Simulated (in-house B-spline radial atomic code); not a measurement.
# Po⁶⁹⁺: excited configurations

Aim: the energies of several excited configurations of Po⁶⁹⁺ above a reference configuration, each from its own self-consistent run.

Program: in-house B-spline radial atomic code version 1. Level of theory: Dirac-Hartree-Fock, average of configuration, Fermi nucleus, basis-set limit. These are calculated values, not measurements, unless marked.

## Step 1: The atom as given

* element: polonium (Z = 84)
* charge: +69
* electrons: 15
* configuration: [Ne] 3s2 3p3
* Hamiltonian: Dirac-Coulomb
* nucleus: Fermi, rms radius 5.563 fm

The outer shells:

[Ne] 3s2 3p3
```
[Ne] core
3s [↑↓]
3p [↑ ][↑ ][↑ ]
```

The boxes draw the filling by Hund's rule, which heavy ions in jj coupling don't follow; these runs average over all states of the configuration.

Input settings:

```ini
Z = 84
electrons = 15.0
configuration = [Ne] 3s2 3p3
hamiltonian = dirac
method = hf
spin_polarised = False
nucleus = fermi
rms_radius = 5.5628
mass_number = 209
atomic_mass = 208.982430361
speed_of_light = 137.035999084
```

This reference run was done before. Its total energy is -16385.023866 hartree, and its levels are (the highest eight at most):

```csv
orbital,occupation,energy (eV),<r> (bohr)
1s1/2,2,-99796.0,0.01553
2s1/2,2,-22855.1,0.06388
2p1/2,2,-22224.4,0.05234
2p3/2,4,-19706.6,0.06116
3s1/2,2,-9147.82,0.1564
3p1/2,1,-8927.53,0.1464
3p3/2,2,-8257.78,0.1595
```

## Step 2: Run with [Ne] 3s2 3p2 5g1

The settings differ from step 1 so:

```diff
@@ -2,3 +2,3 @@
 electrons = 15.0
-configuration = [Ne] 3s2 3p3
+configuration = [Ne] 3s2 3p2 5g1
 hamiltonian = dirac
```

Main fields of the result record, rounded:

```text
status: converged
iterations: 7
energy [hartree]: {"total": -16171.8851356, "kinetic": 19743.3466818, "nuclear": -37089.8832234, "coulomb": 1351.89322791, "exact_exchange": -177.241821822}
breit [hartree]: {"gaunt": 23.57807, "retardation": -2.12434, "frequency_dependence": -0.5406299}
qed [hartree]: {"self_energy": 22.8155, "uehling": -5.045082, "wichmann_kroll": 0.2396793}
total_with_corrections [hartree]: -16132.931094
orbitals [hartree, bohr; first row names the columns]:
  - ["name", "occ", "eps", "<r>"]
  - ["1s1/2", 2.0, -3673.2788, 0.015529]
  - ["2s1/2", 2.0, -844.38897, 0.063822]
  - ["2p1/2", 2.0, -821.41363, 0.052295]
  - ["2p3/2", 4.0, -728.68489, 0.061087]
  - ["3s1/2", 2.0, -338.49589, 0.15595]
  - ["3p1/2", 0.66667, -330.94624, 0.1458]
  - ["3p3/2", 1.3333, -306.1515, 0.15884]
  - ["5g7/2", 0.44444, -98.652396, 0.38801]
  - ["5g9/2", 0.55556, -98.390325, 0.38978]
sum_r [bohr^k]: {"-1": 441.617, "1": 1.517522, "2": 0.3118691}
energy_minus_base [hartree]: 213.138731
energy_minus_base_with_corrections [hartree]: 212.683032
```

It took 0.3 s on 1 thread, shared host.

energy_minus_base is the energy less that of the reference run.

## Step 3: Run with [Ne] 3s1 3p3 5p1

The settings differ from step 2 so:

```diff
@@ -2,3 +2,3 @@
 electrons = 15.0
-configuration = [Ne] 3s2 3p2 5g1
+configuration = [Ne] 3s1 3p3 5p1
 hamiltonian = dirac
```

Result record:

```text
status: converged
iterations: 7
energy [hartree]: {"total": -16154.9723317, "kinetic": 19686.6495925, "nuclear": -37016.9561205, "coulomb": 1348.89063876, "exact_exchange": -173.55644248}
breit [hartree]: {"gaunt": 23.78322, "retardation": -2.178301, "frequency_dependence": -0.5698865}
qed [hartree]: {"self_energy": 22.48865, "uehling": -4.965975, "wichmann_kroll": 0.2361474}
total_with_corrections [hartree]: -16116.1482588
orbitals [hartree, bohr; first row names the columns]:
  - ["name", "occ", "eps", "<r>"]
  - ["1s1/2", 2.0, -3672.826, 0.01553]
  - ["2s1/2", 2.0, -844.09826, 0.063891]
  - ["2p1/2", 2.0, -821.34087, 0.052305]
  - ["2p3/2", 4.0, -728.65669, 0.061102]
  - ["3s1/2", 1.0, -339.41253, 0.15591]
  - ["3p1/2", 1.0, -330.87159, 0.14584]
  - ["3p3/2", 2.0, -306.04852, 0.15893]
  - ["5p1/2", 0.33333, -109.32139, 0.46545]
  - ["5p3/2", 0.66667, -104.48913, 0.48779]
sum_r [bohr^k]: {"-1": 440.7476, "1": 1.607826, "2": 0.4069146}
energy_minus_base [hartree]: 230.051535
energy_minus_base_with_corrections [hartree]: 229.465867
```

It took 0.24 s on 1 thread, shared host.

Radial density 4πr²n(r) and radial functions P(r) = rR(r):

```csv
r (bohr),4πr²n,3s1/2,3p3/2,5p3/2
0.00130,20.21,0.5611,0.0157,0.0073
0.00190,33.35,0.7122,0.0314,0.0146
0.00277,52.33,0.8748,0.0621,0.0289
0.00405,76.99,1.0247,0.1211,0.0563
0.00591,102.7,1.1062,0.2296,0.1065
0.00862,119.9,1.0314,0.4186,0.1937
0.0126,119.2,0.6822,0.7236,0.3328
0.0183,106.3,-0.0101,1.1385,0.5172
0.0268,108.5,-0.9732,1.5749,0.6948
0.0391,133.2,-1.6910,1.7025,0.6929
0.0570,124.3,-1.3370,1.0290,0.2746
0.0831,65.80,0.4815,-0.6496,-0.5438
0.121,38.93,2.5110,-2.4148,-0.9322
0.177,27.23,2.6340,-2.6006,0.1818
0.258,6.745,1.1248,-1.2321,1.2286
0.377,0.6589,0.1629,-0.2127,-0.5707
0.550,3.075,0.0054,-0.0099,-1.7749
0.802,0.2405,0.0000,-0.0003,-0.5238
1.17,0.0003935,0.0000,0.0000,-0.0220
1.71,2.300e-09,0.0000,0.0000,-0.0001
```

Clear maxima of the radial density (full grid of the record): 0.010, 0.047, 0.55 bohr.

## Step 4: [Ne] 3s2 3p2 6f1

The settings differ from step 3 so:

```diff
@@ -2,3 +2,3 @@
 electrons = 15.0
-configuration = [Ne] 3s1 3p3 5p1
+configuration = [Ne] 3s2 3p2 6f1
 hamiltonian = dirac
```

Result record:

```text
status: converged
iterations: 7
energy [hartree]: {"total": -16142.4306398, "kinetic": 19714.0654843, "nuclear": -37019.008901, "coulomb": 1339.78803006, "exact_exchange": -177.275253157}
breit [hartree]: {"gaunt": 23.58085, "retardation": -2.125012, "frequency_dependence": -0.5404655}
qed [hartree]: {"self_energy": 22.81521, "uehling": -5.045014, "wichmann_kroll": 0.2396762}
total_with_corrections [hartree]: -16103.4746323
orbitals [hartree, bohr; first row names the columns]:
  - ["name", "occ", "eps", "<r>"]
  - ["1s1/2", 2.0, -3674.1207, 0.015529]
  - ["2s1/2", 2.0, -845.2365, 0.063823]
  - ["2p1/2", 2.0, -822.25841, 0.052296]
  - ["2p3/2", 4.0, -729.53231, 0.061089]
  - ["3s1/2", 2.0, -339.41703, 0.15596]
  - ["3p1/2", 0.66667, -331.86053, 0.14581]
  - ["3p3/2", 1.3333, -307.07302, 0.15885]
  - ["6f5/2", 0.42857, -69.212113, 0.67136]
  - ["6f7/2", 0.57143, -68.93253, 0.67465]
sum_r [bohr^k]: {"-1": 440.7733, "1": 1.801827, "2": 0.660997}
energy_minus_base [hartree]: 242.593227
energy_minus_base_with_corrections [hartree]: 242.139493
```

Run time: 0.35 s. Hardware: 1 thread, shared host.

## Step 5: Configuration [Ne] 3s2 3p2 6d1

The settings differ from step 4 so:

```diff
@@ -2,3 +2,3 @@
 electrons = 15.0
-configuration = [Ne] 3s2 3p2 6f1
+configuration = [Ne] 3s2 3p2 6d1
 hamiltonian = dirac
```

Result record:

```text
status: converged
iterations: 7
energy [hartree]: {"total": -16143.675016, "kinetic": 19716.1146587, "nuclear": -37021.9664694, "coulomb": 1339.54612573, "exact_exchange": -177.369331053}
breit [hartree]: {"gaunt": 23.60254, "retardation": -2.130354, "frequency_dependence": -0.5406156}
qed [hartree]: {"self_energy": 22.81569, "uehling": -5.044914, "wichmann_kroll": 0.2396716}
total_with_corrections [hartree]: -16104.7022721
orbitals [hartree, bohr; first row names the columns]:
  - ["name", "occ", "eps", "<r>"]
  - ["1s1/2", 2.0, -3674.0839, 0.015529]
  - ["2s1/2", 2.0, -845.25551, 0.063826]
  - ["2p1/2", 2.0, -822.26271, 0.052299]
  - ["2p3/2", 4.0, -729.54822, 0.061093]
  - ["3s1/2", 2.0, -339.49308, 0.15597]
  - ["3p1/2", 0.66667, -331.93238, 0.14582]
  - ["3p3/2", 1.3333, -307.1474, 0.15886]
  - ["6d3/2", 0.4, -70.691047, 0.69873]
  - ["6d5/2", 0.6, -70.033975, 0.70587]
sum_r [bohr^k]: {"-1": 440.8085, "1": 1.83165, "2": 0.7050279}
energy_minus_base [hartree]: 241.34885
energy_minus_base_with_corrections [hartree]: 240.911854
```

It took 0.29 s on 1 thread, shared host.

## Step 6: Run with [Ne] 3s2 3p2 7d1

The settings differ from step 5 so:

```diff
@@ -2,3 +2,3 @@
 electrons = 15.0
-configuration = [Ne] 3s2 3p2 6d1
+configuration = [Ne] 3s2 3p2 7d1
 hamiltonian = dirac
```

Result record:

```text
status: converged
iterations: 7
energy [hartree]: {"total": -16124.8148764, "kinetic": 19696.720358, "nuclear": -36976.6147363, "coulomb": 1332.38187777, "exact_exchange": -177.30237589}
breit [hartree]: {"gaunt": 23.59282, "retardation": -2.127981, "frequency_dependence": -0.5406253}
qed [hartree]: {"self_energy": 22.81579, "uehling": -5.045005, "wichmann_kroll": 0.2396758}
total_with_corrections [hartree]: -16085.8495196
orbitals [hartree, bohr; first row names the columns]:
  - ["name", "occ", "eps", "<r>"]
  - ["1s1/2", 2.0, -3674.6259, 0.015529]
  - ["2s1/2", 2.0, -845.77553, 0.063824]
  - ["2p1/2", 2.0, -822.78906, 0.052297]
  - ["2p3/2", 4.0, -730.06929, 0.061091]
  - ["3s1/2", 2.0, -339.95172, 0.15595]
  - ["3p1/2", 0.66667, -332.39737, 0.1458]
  - ["3p3/2", 1.3333, -307.60433, 0.15883]
  - ["7d3/2", 0.4, -51.683752, 0.97181]
  - ["7d5/2", 0.6, -51.271716, 0.9801]
sum_r [bohr^k]: {"-1": 440.2686, "1": 2.105321, "2": 1.220167}
energy_minus_base [hartree]: 260.20899
energy_minus_base_with_corrections [hartree]: 259.764606
```

Wall time 0.28 s (1 thread, shared host).

## Step 7: Energies above the reference

| net move | configuration | energy above the reference (eV) | with Breit, QED, recoil (eV) | largest <r> (bohr) |
| --- | --- | --- | --- | --- |
| 3p → 5g | [Ne] 3s2 3p2 5g1 | 5799.80 | 5787.40 | 0.390 |
| 3s → 5p | [Ne] 3s1 3p3 5p1 | 6260.02 | 6244.08 | 0.488 |
| 3p → 6d | [Ne] 3s2 3p2 6d1 | 6567.44 | 6555.55 | 0.706 |
| 3p → 6f | [Ne] 3s2 3p2 6f1 | 6601.30 | 6588.95 | 0.675 |
| 3p → 7d | [Ne] 3s2 3p2 7d1 | 7080.65 | 7068.56 | 0.980 |

Quantum defects of the promoted electron, δ = n − ζ/√(−2ε) with ζ = 70 and ε its orbital energy in hartree:

| promotion | δ |
| --- | --- |
| 3p → 5g | 0.013 |
| 3s → 5p | 0.195 |
| 3p → 6d | 0.096 |
| 3p → 6f | 0.043 |
| 3p → 7d | 0.098 |

The energies run from 5799.80 eV (3p → 5g) to 7080.65 eV (3p → 7d). Of those tabulated, the defect is largest for 5p (0.19) and least for 5g (0.01). Two partly filled shells share a symmetry and can mix in the average, which may lower the energy, for: 3s → 5p. These are averages over configurations, without correlation, not spectroscopic levels.
